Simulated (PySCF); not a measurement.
# From one method to the next for FrN (triplet)

Aim: see what other levels and later steps give for FrN (triplet).

Computed with PySCF 2.14.0. Level: method and basis as typed in the scripts.

5 further runs of the same task are left out: 1 for a known fault of the program, 4 that didn't finish.

### Step 1. Where the work starts

FrN (triplet): 2 atoms, charge 0, spin multiplicity 3.

Bond lengths: Fr1–N2 3.003 Å.

### Step 2. Base script

Contents of input.py:

```python
from pyscf import gto, scf, mp

mol = gto.M(
    atom='Fr 0 0 0; N 0 0 3.003',
    basis='crenbl',
    ecp={'Fr': 'crenbl', 'N': 'crenbl'},
    charge=0,
    spin=2,
    verbose=4,
)
mf = scf.UHF(mol)
mf = mf.newton()
mf.kernel()
mp.MP2(mf).kernel()
mf.dip_moment()
print('orbital energies (hartree):', [e[max(0, n-3):n+3].round(4) for e, n in zip(mf.mo_energy, mol.nelec)])
```

Run with:

```console
python input.py
```

The program printed:

```text
PySCF version 2.14.0

[INPUT] verbose = 4
[INPUT] num. atoms = 2
[INPUT] num. electrons = 14
[INPUT] charge = 0
[INPUT] spin (= nelec alpha-beta = 2S) = 2
[INPUT] symmetry False subgroup None
[INPUT] Mole.unit = angstrom
[INPUT] Symbol           X                Y                Z      unit          X                Y                Z       unit  Magmom
[INPUT]  1 Fr     0.000000000000   0.000000000000   0.000000000000 AA    0.000000000000   0.000000000000   0.000000000000 Bohr   0.0
[INPUT]  2 N      0.000000000000   0.000000000000   3.003000000000 AA    0.000000000000   0.000000000000   5.674847552069 Bohr   0.0

nuclear repulsion = 7.92972843536464
number of shells = 22
number of NR pGTOs = 56
number of NR cGTOs = 56
basis = crenbl
ecp = {'Fr': 'crenbl', 'N': 'crenbl'}

******** <class 'pyscf.soscf.newton_ah.SecondOrderUHF'> ********
method = SecondOrderUHF
initial guess = minao
damping factor = 0
level_shift factor = 0
DIIS = <class 'pyscf.scf.diis.CDIIS'>
diis_start_cycle = 1
diis_space = 8
diis_damp = 0
SCF conv_tol = 1e-09
SCF conv_tol_grad = None
SCF max_cycles = 50
direct_scf = True
direct_scf_tol = 1e-13
number electrons alpha = 8  beta = 6
******** <class 'pyscf.scf.uhf.UHF'> Newton solver flags ********
SCF tol = 1e-09
conv_tol_grad = None
max. SCF cycles = 50
direct_scf = True
direct_scf_tol = 1e-13
max_cycle_inner = 12
max_stepsize = 0.05
ah_start_tol = 1e+09
ah_level_shift = 0
ah_conv_tol = 1e-12
ah_lindep = 1e-14
ah_start_cycle = 1
ah_max_cycle = 40
ah_grad_trust_region = 2.5
kf_interval = 4
kf_trust_region = 5
canonicalization = True
Set conv_tol_grad to 3.16228e-05
[... the frontier-level lines of each cycle are left out ...]

Initial guess E= -28.494956867132  |g|= 0.414174
macro= 0  E= -28.5308719569704  delta_E= -0.0359151  |g|= 0.0437939  3 KF 10 JK
macro= 1  E= -28.5488556480016  delta_E= -0.0179837  |g|= 0.0445349  3 KF 21 JK
macro= 2  E= -28.5562413296763  delta_E= -0.00738568  |g|= 0.00588591  3 KF 11 JK
macro= 3  E= -28.5562713035334  delta_E= -2.99739e-05  |g|= 1.56649e-05  3 KF 11 JK
macro= 4  E= -28.5562713035335  delta_E= -8.52651e-14  |g|= 3.97218e-06  1 KF 2 JK
Canonicalize SCF orbitals
macro X = 5  E=-28.5562713035335  |g|= 3.97218e-06  total 14 KF 61 JK
converged SCF energy = -28.5562713035335  <S^2> = 2.9787344  2S+1 = 3.5937359

******** <class 'pyscf.mp.ump2.UMP2'> ********
nocc = (np.int64(8), np.int64(6)), nmo = (56, 56)
E(UMP2) = -28.7128807107498  E_corr = -0.156609407216253
E(SCS-UMP2) = -28.7021024052201  E_corr = -0.145831101686602
E_corr(same-spin) = -0.0485771388148874
E_corr(oppo-spin) = -0.108032268401366
Dipole moment(X, Y, Z, Debye):  0.00000,  0.00000,  2.45806
orbital energies (hartree): [array([-0.6038, -0.6038, -0.5749,  0.0264,  0.0487,  0.0487]), array([-0.6208, -0.6152, -0.127 ,  0.0204,  0.0204,  0.0367])]
```

Run time: 2.2 s. Hardware: 1 thread, shared host.

It gives: E(SCF) = -28.556271 Eh, 5 macro-iterations, E(MP2) − E(SCF) = -0.15661 Eh, ⟨S²⟩ = 2.979, μ = 2.46 D (of the SCF density).

⟨S²⟩ = 2.98 against 2.00 for a pure state: the determinant is spin-contaminated. The bond length is a typed value, not an optimised one. The triplet is typed in the script; nothing here shows that it is the ground state.

### Step 3. SCF alone

Variant 1 changes step after the SCF: mp2 → none.

Changes to input.py since step 2:

```diff
@@ -1,2 +1,2 @@
-from pyscf import gto, scf, mp
+from pyscf import gto, scf
 
@@ -13,3 +13,2 @@
 mf.kernel()
-mp.MP2(mf).kernel()
 mf.dip_moment()
```

Run with:

```console
python input.py
```

The program printed:

```text
PySCF version 2.14.0

[INPUT] verbose = 4
[INPUT] num. atoms = 2
[INPUT] num. electrons = 14
[INPUT] charge = 0
[INPUT] spin (= nelec alpha-beta = 2S) = 2
[INPUT] symmetry False subgroup None
[INPUT] Mole.unit = angstrom
[INPUT] Symbol           X                Y                Z      unit          X                Y                Z       unit  Magmom
[INPUT]  1 Fr     0.000000000000   0.000000000000   0.000000000000 AA    0.000000000000   0.000000000000   0.000000000000 Bohr   0.0
[INPUT]  2 N      0.000000000000   0.000000000000   3.003000000000 AA    0.000000000000   0.000000000000   5.674847552069 Bohr   0.0

nuclear repulsion = 7.92972843536464
number of shells = 22
number of NR pGTOs = 56
number of NR cGTOs = 56
basis = crenbl
ecp = {'Fr': 'crenbl', 'N': 'crenbl'}

******** <class 'pyscf.soscf.newton_ah.SecondOrderUHF'> ********
method = SecondOrderUHF
initial guess = minao
damping factor = 0
level_shift factor = 0
DIIS = <class 'pyscf.scf.diis.CDIIS'>
diis_start_cycle = 1
diis_space = 8
diis_damp = 0
SCF conv_tol = 1e-09
SCF conv_tol_grad = None
SCF max_cycles = 50
direct_scf = True
direct_scf_tol = 1e-13
number electrons alpha = 8  beta = 6
******** <class 'pyscf.scf.uhf.UHF'> Newton solver flags ********
SCF tol = 1e-09
conv_tol_grad = None
max. SCF cycles = 50
direct_scf = True
direct_scf_tol = 1e-13
max_cycle_inner = 12
max_stepsize = 0.05
ah_start_tol = 1e+09
ah_level_shift = 0
ah_conv_tol = 1e-12
ah_lindep = 1e-14
ah_start_cycle = 1
ah_max_cycle = 40
ah_grad_trust_region = 2.5
kf_interval = 4
kf_trust_region = 5
canonicalization = True
Set conv_tol_grad to 3.16228e-05
[... the frontier-level lines of each cycle are left out ...]

Initial guess E= -28.494956867132  |g|= 0.414174
macro= 0  E= -28.5308719569704  delta_E= -0.0359151  |g|= 0.0437939  3 KF 10 JK
macro= 1  E= -28.5488556480016  delta_E= -0.0179837  |g|= 0.0445349  3 KF 21 JK
macro= 2  E= -28.5562413296763  delta_E= -0.00738568  |g|= 0.00588591  3 KF 11 JK
macro= 3  E= -28.5562713035334  delta_E= -2.99739e-05  |g|= 1.56649e-05  3 KF 11 JK
macro= 4  E= -28.5562713035335  delta_E= -8.52651e-14  |g|= 3.97218e-06  1 KF 2 JK
Canonicalize SCF orbitals
macro X = 5  E=-28.5562713035335  |g|= 3.97218e-06  total 14 KF 61 JK
converged SCF energy = -28.5562713035335  <S^2> = 2.9787344  2S+1 = 3.5937359
Dipole moment(X, Y, Z, Debye):  0.00000,  0.00000,  2.45806
orbital energies (hartree): [array([-0.6038, -0.6038, -0.5749,  0.0264,  0.0487,  0.0487]), array([-0.6208, -0.6152, -0.127 ,  0.0204,  0.0204,  0.0367])]
```

It took 2.1 s on 1 thread, shared host.

This run: E(SCF) = -28.556271 Eh (no change), 5 macro-iterations, ⟨S²⟩ = 2.979, μ = 2.46 D.

### Step 4. RHF

Variant 2 changes SCF type: UHF → RHF.

Contents of input.py:

```python
from pyscf import gto, scf, mp

mol = gto.M(
    atom='Fr 0 0 0; N 0 0 3.003',
    basis='crenbl',
    ecp={'Fr': 'crenbl', 'N': 'crenbl'},
    charge=0,
    spin=2,
    verbose=4,
)
mf = scf.RHF(mol)
mf = mf.newton()
mf.kernel()
mp.MP2(mf).kernel()
mf.dip_moment()
print('orbital energies (hartree):', mf.mo_energy[..., max(0, mol.nelec[1]-3):mol.nelec[0]+3].round(4))
```

Run with:

```console
python input.py
```

The program printed:

```text
PySCF version 2.14.0

[INPUT] verbose = 4
[INPUT] num. atoms = 2
[INPUT] num. electrons = 14
[INPUT] charge = 0
[INPUT] spin (= nelec alpha-beta = 2S) = 2
[INPUT] symmetry False subgroup None
[INPUT] Mole.unit = angstrom
[INPUT] Symbol           X                Y                Z      unit          X                Y                Z       unit  Magmom
[INPUT]  1 Fr     0.000000000000   0.000000000000   0.000000000000 AA    0.000000000000   0.000000000000   0.000000000000 Bohr   0.0
[INPUT]  2 N      0.000000000000   0.000000000000   3.003000000000 AA    0.000000000000   0.000000000000   5.674847552069 Bohr   0.0

nuclear repulsion = 7.92972843536464
number of shells = 22
number of NR pGTOs = 56
number of NR cGTOs = 56
basis = crenbl
ecp = {'Fr': 'crenbl', 'N': 'crenbl'}

******** <class 'pyscf.soscf.newton_ah.SecondOrderROHF'> ********
method = SecondOrderROHF
initial guess = minao
damping factor = 0
level_shift factor = 0
DIIS = <class 'pyscf.scf.diis.CDIIS'>
diis_start_cycle = 1
diis_space = 8
diis_damp = 0
SCF conv_tol = 1e-09
SCF conv_tol_grad = None
SCF max_cycles = 50
direct_scf = True
direct_scf_tol = 1e-13
num. doubly occ = 6  num. singly occ = 2
******** <class 'pyscf.scf.rohf.ROHF'> Newton solver flags ********
SCF tol = 1e-09
conv_tol_grad = None
max. SCF cycles = 50
direct_scf = True
direct_scf_tol = 1e-13
max_cycle_inner = 12
max_stepsize = 0.05
ah_start_tol = 1e+09
ah_level_shift = 0
ah_conv_tol = 1e-12
ah_lindep = 1e-14
ah_start_cycle = 1
ah_max_cycle = 40
ah_grad_trust_region = 2.5
kf_interval = 4
kf_trust_region = 5
canonicalization = True
Set conv_tol_grad to 3.16228e-05
Initial guess E= -28.494956867132  |g|= 0.58304
macro= 0  E= -28.5255816760257  delta_E= -0.0306248  |g|= 0.00123269  4 KF 13 JK
macro= 1  E= -28.5255817231125  delta_E= -4.70868e-08  |g|= 2.33379e-05  2 KF 6 JK
macro= 2  E= -28.5255817231123  delta_E= 1.63425e-13  |g|= 4.91906e-06  1 KF 2 JK
Canonicalize SCF orbitals
macro X = 3  E=-28.5255817231123  |g|= 4.91906e-06  total 8 KF 25 JK
converged SCF energy = -28.5255817231123

WARN: RMP2 method does not support ROHF method. ROHF object is converted to UHF object and UMP2 method is called.

******** <class 'pyscf.mp.ump2.UMP2'> ********
nocc = (np.int64(8), np.int64(6)), nmo = (56, 56)
E(UMP2) = -28.7068725083138  E_corr = -0.181290785201476
E(SCS-UMP2) = -28.7006779320153  E_corr = -0.175096208902917
E_corr(same-spin) = -0.0489839230832933
E_corr(oppo-spin) = -0.132306862118182
Dipole moment(X, Y, Z, Debye): -0.00000, -0.00000, -10.84428
orbital energies (hartree): [-0.6204 -0.6024 -0.2164  0.0029  0.0029  0.0046  0.0292  0.0292]
```

Run time: 1.9 s. Hardware: 1 thread, shared host.

Result: E(SCF) = -28.525582 Eh (+0.8351 eV from the base), 3 macro-iterations, E(MP2) − E(SCF) = -0.18129 Eh, μ = 10.84 D (reversed against the base) (of the SCF density).

On these ROHF orbitals the MP2 class gives a UMP2 expression without the singles term, not ROMP2.

### Step 5. Lda,vwn (UKS)

Variant 3 changes functional: none (Hartree–Fock) → lda,vwn; SCF type: UHF → UKS; step after the SCF: mp2 → analyze.

Changes to input.py since step 2:

```diff
@@ -1,2 +1,2 @@
-from pyscf import gto, scf, mp
+from pyscf import gto, dft
 
@@ -10,6 +10,6 @@
 )
-mf = scf.UHF(mol)
+mf = dft.UKS(mol, xc='lda,vwn')
 mf = mf.newton()
 mf.kernel()
-mp.MP2(mf).kernel()
+mf.mulliken_pop()
 mf.dip_moment()
```

Run with:

```console
python input.py
```

The program printed:

```text
PySCF version 2.14.0

[INPUT] verbose = 4
[INPUT] num. atoms = 2
[INPUT] num. electrons = 14
[INPUT] charge = 0
[INPUT] spin (= nelec alpha-beta = 2S) = 2
[INPUT] symmetry False subgroup None
[INPUT] Mole.unit = angstrom
[INPUT] Symbol           X                Y                Z      unit          X                Y                Z       unit  Magmom
[INPUT]  1 Fr     0.000000000000   0.000000000000   0.000000000000 AA    0.000000000000   0.000000000000   0.000000000000 Bohr   0.0
[INPUT]  2 N      0.000000000000   0.000000000000   3.003000000000 AA    0.000000000000   0.000000000000   5.674847552069 Bohr   0.0

nuclear repulsion = 7.92972843536464
number of shells = 22
number of NR pGTOs = 56
number of NR cGTOs = 56
basis = crenbl
ecp = {'Fr': 'crenbl', 'N': 'crenbl'}

******** <class 'pyscf.soscf.newton_ah.SecondOrderUKS'> ********
method = SecondOrderUKS
initial guess = minao
damping factor = 0
level_shift factor = 0
DIIS = <class 'pyscf.scf.diis.CDIIS'>
diis_start_cycle = 1
diis_space = 8
diis_damp = 0
SCF conv_tol = 1e-09
SCF conv_tol_grad = None
SCF max_cycles = 50
direct_scf = True
direct_scf_tol = 1e-13
number electrons alpha = 8  beta = 6
XC library pyscf.dft.libxc version 7.0.0
    S. Lehtola, C. Steigemann, M. J.T. Oliveira, and M. A.L. Marques.,  SoftwareX 7, 1–5 (2018)
XC functionals = lda,vwn
    P. A. M. Dirac.,  Math. Proc. Cambridge Philos. Soc. 26, 376 (1930)
    F. Bloch.,  Z. Phys. 57, 545 (1929)
    S. H. Vosko, L. Wilk, and M. Nusair.,  Can. J. Phys. 58, 1200 (1980)
radial grids:
    Treutler-Ahlrichs [JCP 102, 346 (1995); DOI:10.1063/1.469408] (M4) radial grids

becke partition: Becke, JCP 88, 2547 (1988); DOI:10.1063/1.454033
pruning grids: <function nwchem_prune>
grids dens level: 3
symmetrized grids: False
atomic radii adjust function: <function treutler_atomic_radii_adjust>
small_rho_cutoff = 0
******** <class 'pyscf.dft.uks.UKS'> Newton solver flags ********
SCF tol = 1e-09
conv_tol_grad = None
max. SCF cycles = 50
direct_scf = True
direct_scf_tol = 1e-13
max_cycle_inner = 12
max_stepsize = 0.05
ah_start_tol = 1e+09
ah_level_shift = 0
ah_conv_tol = 1e-12
ah_lindep = 1e-14
ah_start_cycle = 1
ah_max_cycle = 40
ah_grad_trust_region = 2.5
kf_interval = 4
kf_trust_region = 5
canonicalization = True
Set conv_tol_grad to 3.16228e-05
tot grids = 40144
[... the frontier-level lines of each cycle are left out ...]

Initial guess E= -28.8074112788516  |g|= 0.272233
macro= 0  E= -28.86515738367  delta_E= -0.0577461  |g|= 0.373708  3 KF 16 JK
macro= 1  E= -28.8833249960119  delta_E= -0.0181676  |g|= 0.119636  3 KF 12 JK
macro= 2  E= -28.8834170671984  delta_E= -9.20712e-05  |g|= 2.50224e-05  3 KF 11 JK
macro= 3  E= -28.8834170672012  delta_E= -2.76401e-12  |g|= 6.52243e-06  1 KF 2 JK
Canonicalize SCF orbitals
macro X = 4  E=-28.8834170672012  |g|= 6.52243e-06  total 11 KF 46 JK
converged SCF energy = -28.8834170672012  <S^2> = 2.2654622  2S+1 = 3.1720417
 ** Mulliken pop       alpha | beta **
pop of  0 Fr 6s       -1.17460 | -1.22102
pop of  0 Fr 7s        1.82303 | 1.87760
pop of  0 Fr 8s       -0.46310 | -0.48322
pop of  0 Fr 9s        0.83008 | 0.88473
pop of  0 Fr 10s        0.01359 | 0.31356
pop of  0 Fr 6px      -0.13618 | -0.13518
pop of  0 Fr 6py      -0.13618 | -0.13518
pop of  0 Fr 6pz      -0.13902 | -0.13572
pop of  0 Fr 7px       0.58506 | 0.58115
pop of  0 Fr 7py       0.58506 | 0.58115
pop of  0 Fr 7pz       0.59724 | 0.58422
pop of  0 Fr 8px       0.52696 | 0.52714
pop of  0 Fr 8py       0.52696 | 0.52714
pop of  0 Fr 8pz       0.51882 | 0.52120
pop of  0 Fr 9px       0.03314 | 0.03239
pop of  0 Fr 9py       0.03314 | 0.03239
pop of  0 Fr 9pz       0.03061 | 0.02036
pop of  0 Fr 10px      -0.00173 | -0.00586
pop of  0 Fr 10py      -0.00173 | -0.00586
pop of  0 Fr 10pz       0.00385 | 0.05471
pop of  0 Fr 6dxy     -0.00000 | -0.00000
pop of  0 Fr 6dyz     -0.00034 | -0.00002
pop of  0 Fr 6dz^2    -0.00237 | -0.00245
pop of  0 Fr 6dxz     -0.00034 | -0.00002
pop of  0 Fr 6dx2-y2   -0.00000 | -0.00000
pop of  0 Fr 7dxy      0.00000 | 0.00000
pop of  0 Fr 7dyz      0.00056 | 0.00003
pop of  0 Fr 7dz^2     0.00392 | 0.00404
pop of  0 Fr 7dxz      0.00056 | 0.00003
pop of  0 Fr 7dx2-y2    0.00000 | 0.00000
pop of  0 Fr 8dxy      0.00000 | 0.00000
pop of  0 Fr 8dyz      0.01148 | 0.00011
pop of  0 Fr 8dz^2     0.03565 | 0.03565
pop of  0 Fr 8dxz      0.01148 | 0.00011
pop of  0 Fr 8dx2-y2    0.00000 | -0.00000
pop of  0 Fr 9dxy      0.00000 | 0.00000
pop of  0 Fr 9dyz      0.01323 | 0.00000
pop of  0 Fr 9dz^2     0.00312 | 0.00789
pop of  0 Fr 9dxz      0.01323 | 0.00000
pop of  0 Fr 9dx2-y2    0.00000 | 0.00000
pop of  1 N 2s       -0.03097 | -0.02802
pop of  1 N 3s        0.51251 | 0.44860
pop of  1 N 4s        0.16784 | 0.15942
pop of  1 N 5s        0.34305 | 0.40035
pop of  1 N 2px       0.01598 | 0.00000
pop of  1 N 2py       0.01598 | 0.00000
pop of  1 N 2pz       0.01529 | 0.00751
pop of  1 N 3px       0.17779 | 0.00001
pop of  1 N 3py       0.17779 | 0.00001
pop of  1 N 3pz       0.16953 | 0.08503
pop of  1 N 4px       0.41523 | 0.00006
pop of  1 N 4py       0.41523 | 0.00006
pop of  1 N 4pz       0.39760 | 0.21151
pop of  1 N 5px       0.35883 | 0.00016
pop of  1 N 5py       0.35883 | 0.00016
pop of  1 N 5pz       0.34432 | 0.25405
In total             8.00000 | 6.00000
 ** Mulliken atomic charges   ( Nelec_alpha | Nelec_beta ) **
charge of  0Fr =      0.39376  (     4.14518      4.46106 )
charge of  1N =     -0.39376  (     3.85482      1.53894 )
Dipole moment(X, Y, Z, Debye): -0.00000, -0.00000, -4.80844
orbital energies (hartree): [array([-0.1954, -0.1954, -0.1693, -0.0712, -0.0179, -0.0179]), array([-0.4612, -0.4361, -0.0961, -0.0779, -0.0779, -0.0693])]
```

It took 6.6 s on 1 thread, shared host.

Outcome: E(SCF) = -28.883417 Eh, 4 macro-iterations, ⟨S²⟩ = 2.265, μ = 4.81 D (reversed against the base).

### Step 6. Comparison

```tsv
run	E(SCF) (hartree)	from base (eV)	cycles	gap, α spin (eV)	SCF dipole (D)	after the SCF
base	-28.556271	0	5 macro	16.36	2.46	MP2 correlation -4.262 eV
SCF alone	-28.556271	0.0000	5 macro	16.36	2.46	n/a
RHF	-28.525582	+0.8351	3 macro	n/a	10.84	MP2 correlation -4.933 eV
lda,vwn (UKS)	-28.883417	not comparable	4 macro	2.67	4.81	n/a
```

Wall time on 1 thread, shared host, start-up included: base 2.2 s; SCF alone 2.1 s; RHF 1.9 s; lda,vwn (UKS) 6.6 s.

What this shows: A lower total energy from another functional means nothing by itself.
